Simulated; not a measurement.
**Al₂F₂H₆N₂: single points with varied inputs**

How do the results and run time of Al₂F₂H₆N₂ respond when the settings are drawn wide?

The runs use an electronic-structure code, Gaussian basis; the settings change from run to run.

### 1 The molecule

An earlier PBE0-D4 in a triple-zeta def2 set relaxation fixed the geometry.

SMILES `[F][Al@H-]1[NH2+][Al@H-]([F])[NH2+]1`, 12 atoms, charge 0, spin multiplicity 1.

Atoms are counted from 1 here; the program's logs count them from 0.

Bond lengths: F1–Al2 1.666 Å, Al2–N3 1.943 Å, Al2–N6 1.943 Å, Al2–H7 1.579 Å, N3–Al4 1.943 Å, N3–H8 1.015 Å, N3–H9 1.015 Å, Al4–F5 1.666 Å, Al4–N6 1.943 Å, Al4–H10 1.579 Å, N6–H11 1.015 Å, N6–H12 1.015 Å. Angles: F1–Al2–N3 106.4°, F1–Al2–N6 106.4°, F1–Al2–H7 121.2°, N3–Al2–N6 88.1°, N3–Al2–H7 114.8°, N6–Al2–H7 114.8°, Al2–N3–Al4 91.9°, Al2–N3–H8 115.7°, Al2–N3–H9 113.2°, Al4–N3–H8 113.2°, Al4–N3–H9 115.7°, H8–N3–H9 106.9°, N3–Al4–F5 106.3°, N3–Al4–N6 88.1°, N3–Al4–H10 114.8°, F5–Al4–N6 106.3°, F5–Al4–H10 121.2°, N6–Al4–H10 114.8° and more.

As a file:

| atom | x (Å) | y (Å) | z (Å) |
| --- | --- | --- | --- |
| F1 | 1.6224 | -1.9592 | 0.2725 |
| Al2 | 0.1310 | -1.2736 | 0.5557 |
| N3 | 0.4684 | 0.5469 | 1.1432 |
| Al4 | -0.1307 | 1.2736 | -0.5557 |
| F5 | -1.6223 | 1.9590 | -0.2725 |
| N6 | -0.4685 | -0.5469 | -1.1432 |
| H7 | -0.9792 | -2.0395 | 1.3764 |
| H8 | -0.0853 | 0.8650 | 1.9316 |
| H9 | 1.4408 | 0.7179 | 1.3770 |
| H10 | 0.9793 | 2.0395 | -1.3767 |
| H11 | -1.4410 | -0.7177 | -1.3766 |
| H12 | 0.0849 | -0.8650 | -1.9318 |

### 2 r2SCAN/6-31++G**

Set apart from the defaults: charge +1, multiplicity 2, relativity set to scalar.

Contents of in.yaml:

```yaml
crystal:
  periodic: [false, false, false]
  atoms:
    - {symbol: F, position_ang: [1.622444, -1.959195, 0.272464]}
    - {symbol: Al, position_ang: [0.130991, -1.273601, 0.555664]}
    - {symbol: N, position_ang: [0.468442, 0.546940, 1.143225]}
    - {symbol: Al, position_ang: [-0.130700, 1.273614, -0.555716]}
    - {symbol: F, position_ang: [-1.622277, 1.958981, -0.272465]}
    - {symbol: N, position_ang: [-0.468480, -0.546897, -1.143159]}
    - {symbol: H, position_ang: [-0.979172, -2.039462, 1.376450]}
    - {symbol: H, position_ang: [-0.085322, 0.865001, 1.931647]}
    - {symbol: H, position_ang: [1.440827, 0.717888, 1.376988]}
    - {symbol: H, position_ang: [0.979295, 2.039468, -1.376727]}
    - {symbol: H, position_ang: [-1.440988, -0.717689, -1.376588]}
    - {symbol: H, position_ang: [0.084950, -0.865047, -1.931762]}
basis:
  gaussian: {orbitals: "6-31++G**"}
total_charge: 1
magnetization: {spin_polarized: true, initial_magnetization: 1}
hamiltonian: {xc: {name: r2SCAN}, pseudopotentials: {relativity: scalar}}
output: {forces: true}
```

Command:

```console
$ dft run in.yaml --threads 4 --pin off --events-out ev --progress --plain --max-ram 11315MiB
```

Log, cut to the lines that bear on the results:

```text
Functional definition: r2SCAN
  name "r2SCAN"
  cite "Furness, Kaplan, Ning, Perdew & Sun, J. Phys. Chem. Lett. 11, 8208 (2020) doi:10.1021/acs.jpclett.0c02405"
  cite "Furness, Kaplan, Ning, Perdew & Sun, J. Phys. Chem. Lett. 11, 9248 (2020) doi:10.1021/acs.jpclett.0c03077"
  parent r2scan
[...]
1538 factors; their error is unknown
[...]
mean field -21725.76167574 eV, -798.4070153331 hartree, gradient 1.6e-5 eV, S^2 0.758819; 4 other end points of the search recorded, 0 dependent functions left out
[...]
reference -21725.76173015 eV, -798.4070173329 hartree; 32, 31 occupied and 126, 127 virtual orbitals, 1538 factors
Total energy: -21725.76173015 eV, -798.4070173329 hartree
Relativity: scalar
Atom 0 at     1.622444    -1.959195     0.272464 Å, force    -0.164535     0.012579     0.061513 eV/Å
Atom 1 at     0.130991    -1.273601     0.555664 Å, force     1.155525     0.054190    -0.499328 eV/Å
Atom 2 at     0.468442     0.546940     1.143225 Å, force    -0.036950    -0.043889    -0.090050 eV/Å
Atom 3 at    -0.130700     1.273614    -0.555716 Å, force    -1.156201    -0.053344     0.499435 eV/Å
Atom 4 at    -1.622277     1.958981    -0.272465 Å, force     0.164704    -0.012274    -0.061605 eV/Å
Atom 5 at    -0.468480    -0.546897    -1.143159 Å, force     0.037156     0.043047     0.090030 eV/Å
Atom 6 at    -0.979172    -2.039462     1.376450 Å, force    -0.541904    -0.213986     0.324482 eV/Å
Atom 7 at    -0.085322     0.865001     1.931647 Å, force    -0.182175     0.346859     0.299522 eV/Å
Atom 8 at     1.440827     0.717888     1.376988 Å, force     0.411883    -0.078890     0.260329 eV/Å
Atom 9 at     0.979295     2.039468    -1.376727 Å, force     0.541597     0.213687    -0.324262 eV/Å
Atom 10 at    -1.440988    -0.717689    -1.376588 Å, force    -0.411406     0.079137    -0.259965 eV/Å
Atom 11 at     0.084950    -0.865047    -1.931762 Å, force     0.182305    -0.347116    -0.300099 eV/Å
Dipole moment:    -0.000019    -0.000021     0.000074 e Å
```

Run time: 71 s. Hardware: 4 threads of Intel Xeon at 2.50GHz, shared host; peak memory 0.62 GiB.

Largest force 1.261 eV/Å, ⟨S²⟩ 0.759.

### 3 SVWN5/cc-pVTZ-DK

Options: multiplicity 3.

Edit in.yaml of step 2 so:

```diff
@@ -16,6 +16,4 @@
 basis:
-  gaussian: {orbitals: "6-31++G**"}
-total_charge: 1
-magnetization: {spin_polarized: true, initial_magnetization: 1}
-hamiltonian: {xc: {name: r2SCAN}, pseudopotentials: {relativity: scalar}}
-output: {forces: true}
+  gaussian: {orbitals: cc-pVTZ-DK}
+magnetization: {spin_polarized: true, initial_magnetization: 2}
+hamiltonian: {xc: {name: SVWN5}}
```

Launched as before.

Log, cut to the lines that bear on the results:

```text
Functional definition: SVWN5
  name "SVWN5"
  cite "Dirac, Proc. Camb. Phil. Soc. 26, 376 (1930) doi:10.1017/S0305004100016108"
  cite "Slater, Phys. Rev. 81, 385 (1951) doi:10.1103/PhysRev.81.385"
  cite "Vosko, Wilk & Nusair, Can. J. Phys. 58, 1200 (1980) doi:10.1139/p80-159"
[...]
1548 factors; their error is unknown
[...]
mean field -21624.74370558 eV, -794.6946734022 hartree, gradient 1.4e-5 eV, S^2 2.001783; 10 other end points of the search recorded, 0 dependent functions left out
reference -21624.74375901 eV, -794.6946753659 hartree; 33, 31 occupied and 239, 241 virtual orbitals, 1548 factors
Total energy: -21624.74375901 eV, -794.6946753659 hartree
Relativity: scalar
```

Run time: 42 s. Hardware: 4 threads of Intel Xeon at 2.50GHz, shared host; peak memory 1.1 GiB.

⟨S²⟩ 2.002.

### 4 HSE06/ANO-RCC-VTZP

This run has multiplicity 3, D3(BJ) dispersion.

Edit in.yaml of step 3 so:

```diff
@@ -16,4 +16,5 @@
 basis:
-  gaussian: {orbitals: cc-pVTZ-DK}
+  gaussian: {orbitals: ANO-RCC-VTZP}
 magnetization: {spin_polarized: true, initial_magnetization: 2}
-hamiltonian: {xc: {name: SVWN5}}
+hamiltonian: {xc: {name: HSE06}, dispersion: d3bj}
+output: {forces: true}
```

Same command.

Log:

```text
Functional definition: HSE06
  name "HSE06"
  cite "Heyd, Scuseria & Ernzerhof, J. Chem. Phys. 118, 8207 (2003) doi:10.1063/1.1564060"
  cite "Krukau, Vydrov, Izmaylov & Scuseria, J. Chem. Phys. 125, 224106 (2006) doi:10.1063/1.2404663"
  cite "Heyd & Scuseria, J. Chem. Phys. 120, 7274 (2004) doi:10.1063/1.1668634"
  cite "Ernzerhof & Perdew, J. Chem. Phys. 109, 3313 (1998) doi:10.1063/1.476928"
  cite "Perdew, Burke & Ernzerhof, Phys. Rev. Lett. 77, 3865 (1996) doi:10.1103/PhysRevLett.77.3865"
  parent pbe
  parameter a = 0.25
  parameter omega = 0.11/bohr
  # The whole range is PBE's own exchange, as in plane waves. The composition of these papers is wPBEh.
  exchange = pbe_x - a*pbe_x_sr(omega) + a*exact_x_sr(omega)
  correlation = pbe_c
2036 factors; their error is unknown
141 factors; integrals over basis functions are off by at most 8.4e-7 eV
mean field evaluation 1: about -21710.4983 eV, gradient 6.7e1 eV
mean field evaluation 2: about -21673.8365 eV, gradient 1.1e2 eV
mean field evaluation 4: about -21726.4734 eV, gradient 5.4e0 eV
mean field evaluation 8: about -21726.5823 eV, gradient 1.7e-1 eV
mean field evaluation 16: about -21726.5989 eV, gradient 2.4e-3 eV
mean field evaluation 32: about -21726.6534 eV, gradient 1.2e-1 eV
mean field evaluation 64: about -21726.6374 eV, gradient 3.0e-1 eV
mean field evaluation 96: about -21726.6400 eV, gradient 1.1e0 eV
mean field evaluation 128: about -21725.6116 eV, gradient 5.0e-1 eV
mean field -21726.65912881 eV, -798.4399961254 hartree, gradient 4.3e-6 eV, S^2 2.006629; 10 other end points of the search recorded, 0 dependent functions left out
the calculation of the forces begins
reference -21726.65920727 eV, -798.4399990087 hartree; 33, 31 occupied and 239, 241 virtual orbitals, 2036 factors
Total energy: -21726.85816948 eV, -798.4473107350 hartree
Relativity: scalar
Atom 0 at     1.622444    -1.959195     0.272464 Å, force    -0.096183    -0.018446     0.047316 eV/Å
Atom 1 at     0.130991    -1.273601     0.555664 Å, force     1.065036     0.099380    -0.482483 eV/Å
Atom 2 at     0.468442     0.546940     1.143225 Å, force    -0.071487    -0.083711    -0.174432 eV/Å
Atom 3 at    -0.130700     1.273614    -0.555716 Å, force    -1.064983    -0.097750     0.483753 eV/Å
Atom 4 at    -1.622277     1.958981    -0.272465 Å, force     0.095838     0.018099    -0.048688 eV/Å
Atom 5 at    -0.468480    -0.546897    -1.143159 Å, force     0.071169     0.082317     0.173049 eV/Å
Atom 6 at    -0.979172    -2.039462     1.376450 Å, force    -0.584274    -0.231294     0.348864 eV/Å
Atom 7 at    -0.085322     0.865001     1.931647 Å, force    -0.054728     0.226812     0.181033 eV/Å
Atom 8 at     1.440827     0.717888     1.376988 Å, force     0.212030    -0.043723     0.201729 eV/Å
Atom 9 at     0.979295     2.039468    -1.376727 Å, force     0.583317     0.230330    -0.349792 eV/Å
Atom 10 at    -1.440988    -0.717689    -1.376588 Å, force    -0.209745     0.044334    -0.200721 eV/Å
Atom 11 at     0.084950    -0.865047    -1.931762 Å, force     0.054009    -0.226347    -0.179629 eV/Å
Dipole moment:    -0.001382    -0.001663    -0.003165 e Å
```

Wall time 5.3 min (4 threads of Intel Xeon at 2.50GHz, shared host); peak memory 2.2 GiB.

Largest force 1.174 eV/Å, dipole 0.02 D, ⟨S²⟩ 2.007.

### 5 PBE0-DH/def2-SVPD

Set apart from the defaults: charge -1, multiplicity 2, a grid of angular degree 11, relativity set to none.

Edit in.yaml of step 4 so:

```diff
@@ -16,5 +16,5 @@
 basis:
-  gaussian: {orbitals: ANO-RCC-VTZP}
-magnetization: {spin_polarized: true, initial_magnetization: 2}
-hamiltonian: {xc: {name: HSE06}, dispersion: d3bj}
-output: {forces: true}
+  gaussian: {orbitals: def2-SVPD, final_grid: {core_spheres: 5, valence_spheres: 4, degree: 11}}
+total_charge: -1
+magnetization: {spin_polarized: true, initial_magnetization: 1}
+hamiltonian: {xc: {name: PBE0-DH}, pseudopotentials: {relativity: none}}
```

Same command.

Log, cut to the lines that bear on the results:

```text
Functional definition: PBE0-DH
  name "PBE0-DH"
  cite "Brémond & Adamo, J. Chem. Phys. 135, 024106 (2011) doi:10.1063/1.3604569"
  cite "Perdew, Burke & Ernzerhof, Phys. Rev. Lett. 77, 3865 (1996) doi:10.1103/PhysRevLett.77.3865"
[...]
1728 factors; integrals over basis functions are off by at most 1.1e-3 eV
[...]
mean field -21682.48091645 eV, -796.8164767661 hartree, gradient 4.7e-6 eV, S^2 0.750245; 7 other end points of the search recorded, 0 dependent functions left out
14 core orbitals not correlated: weight in the atoms' cores, before any rotation towards them, 1.000 or more for the frozen orbitals, at most 0.000 for the correlated occupied ones
reference -21682.48092597 eV, -796.8164771161 hartree; 19, 18 occupied and 149, 150 virtual orbitals, 1728 factors
second order -30.64226924 eV of doubles, -0.00000000 eV of singles
Total energy: -21686.31120963 eV, -796.9572374442 hartree
```

Wall time 37 s (4 threads of Intel Xeon at 2.50GHz, shared host); peak memory 0.71 GiB.

⟨S²⟩ 0.750.

### 6 B3LYP5/aug-cc-pVTZ

Set apart from the defaults: a point charge of 2.00 e beside it, relativity set to scalar.

Edit in.yaml of step 5 so:

```diff
@@ -16,5 +16,3 @@
 basis:
-  gaussian: {orbitals: def2-SVPD, final_grid: {core_spheres: 5, valence_spheres: 4, degree: 11}}
-total_charge: -1
-magnetization: {spin_polarized: true, initial_magnetization: 1}
-hamiltonian: {xc: {name: PBE0-DH}, pseudopotentials: {relativity: none}}
+  gaussian: {orbitals: aug-cc-pVTZ, point_charges: [{charge: 2.00, position_ang: [6.035, 0.289, 0.887]}]}
+hamiltonian: {xc: {name: B3LYP5}, pseudopotentials: {relativity: scalar}}
```

Same command.

Log, cut to the lines that bear on the results:

```text
Functional definition: B3LYP5
  name "B3LYP5"
  cite "Stephens, Devlin, Chabalowski & Frisch, J. Phys. Chem. 98, 11623 (1994) doi:10.1021/j100096a001"
  cite "Becke, Phys. Rev. A 38, 3098 (1988) doi:10.1103/PhysRevA.38.3098"
  cite "Lee, Yang & Parr, Phys. Rev. B 37, 785 (1988) doi:10.1103/PhysRevB.37.785"
  cite "Vosko, Wilk & Nusair, Can. J. Phys. 58, 1200 (1980) doi:10.1139/p80-159"
[...]
1916 factors; their error is unknown
[...]
mean field -21740.45100785 eV, -798.9468383316 hartree, gradient 2.8e-5 eV, S^2 0.000000; 0 other end points of the search recorded, 0 dependent functions left out
reference -21740.45136622 eV, -798.9468515015 hartree; 32, 32 occupied and 390, 390 virtual orbitals, 1916 factors
Total energy: -21740.45136622 eV, -798.9468515015 hartree
Relativity: scalar
```

Run time: 24 s. Hardware: 4 threads of Intel Xeon at 2.50GHz, shared host; peak memory 1.4 GiB.

(Continued in part 2 of 2.)
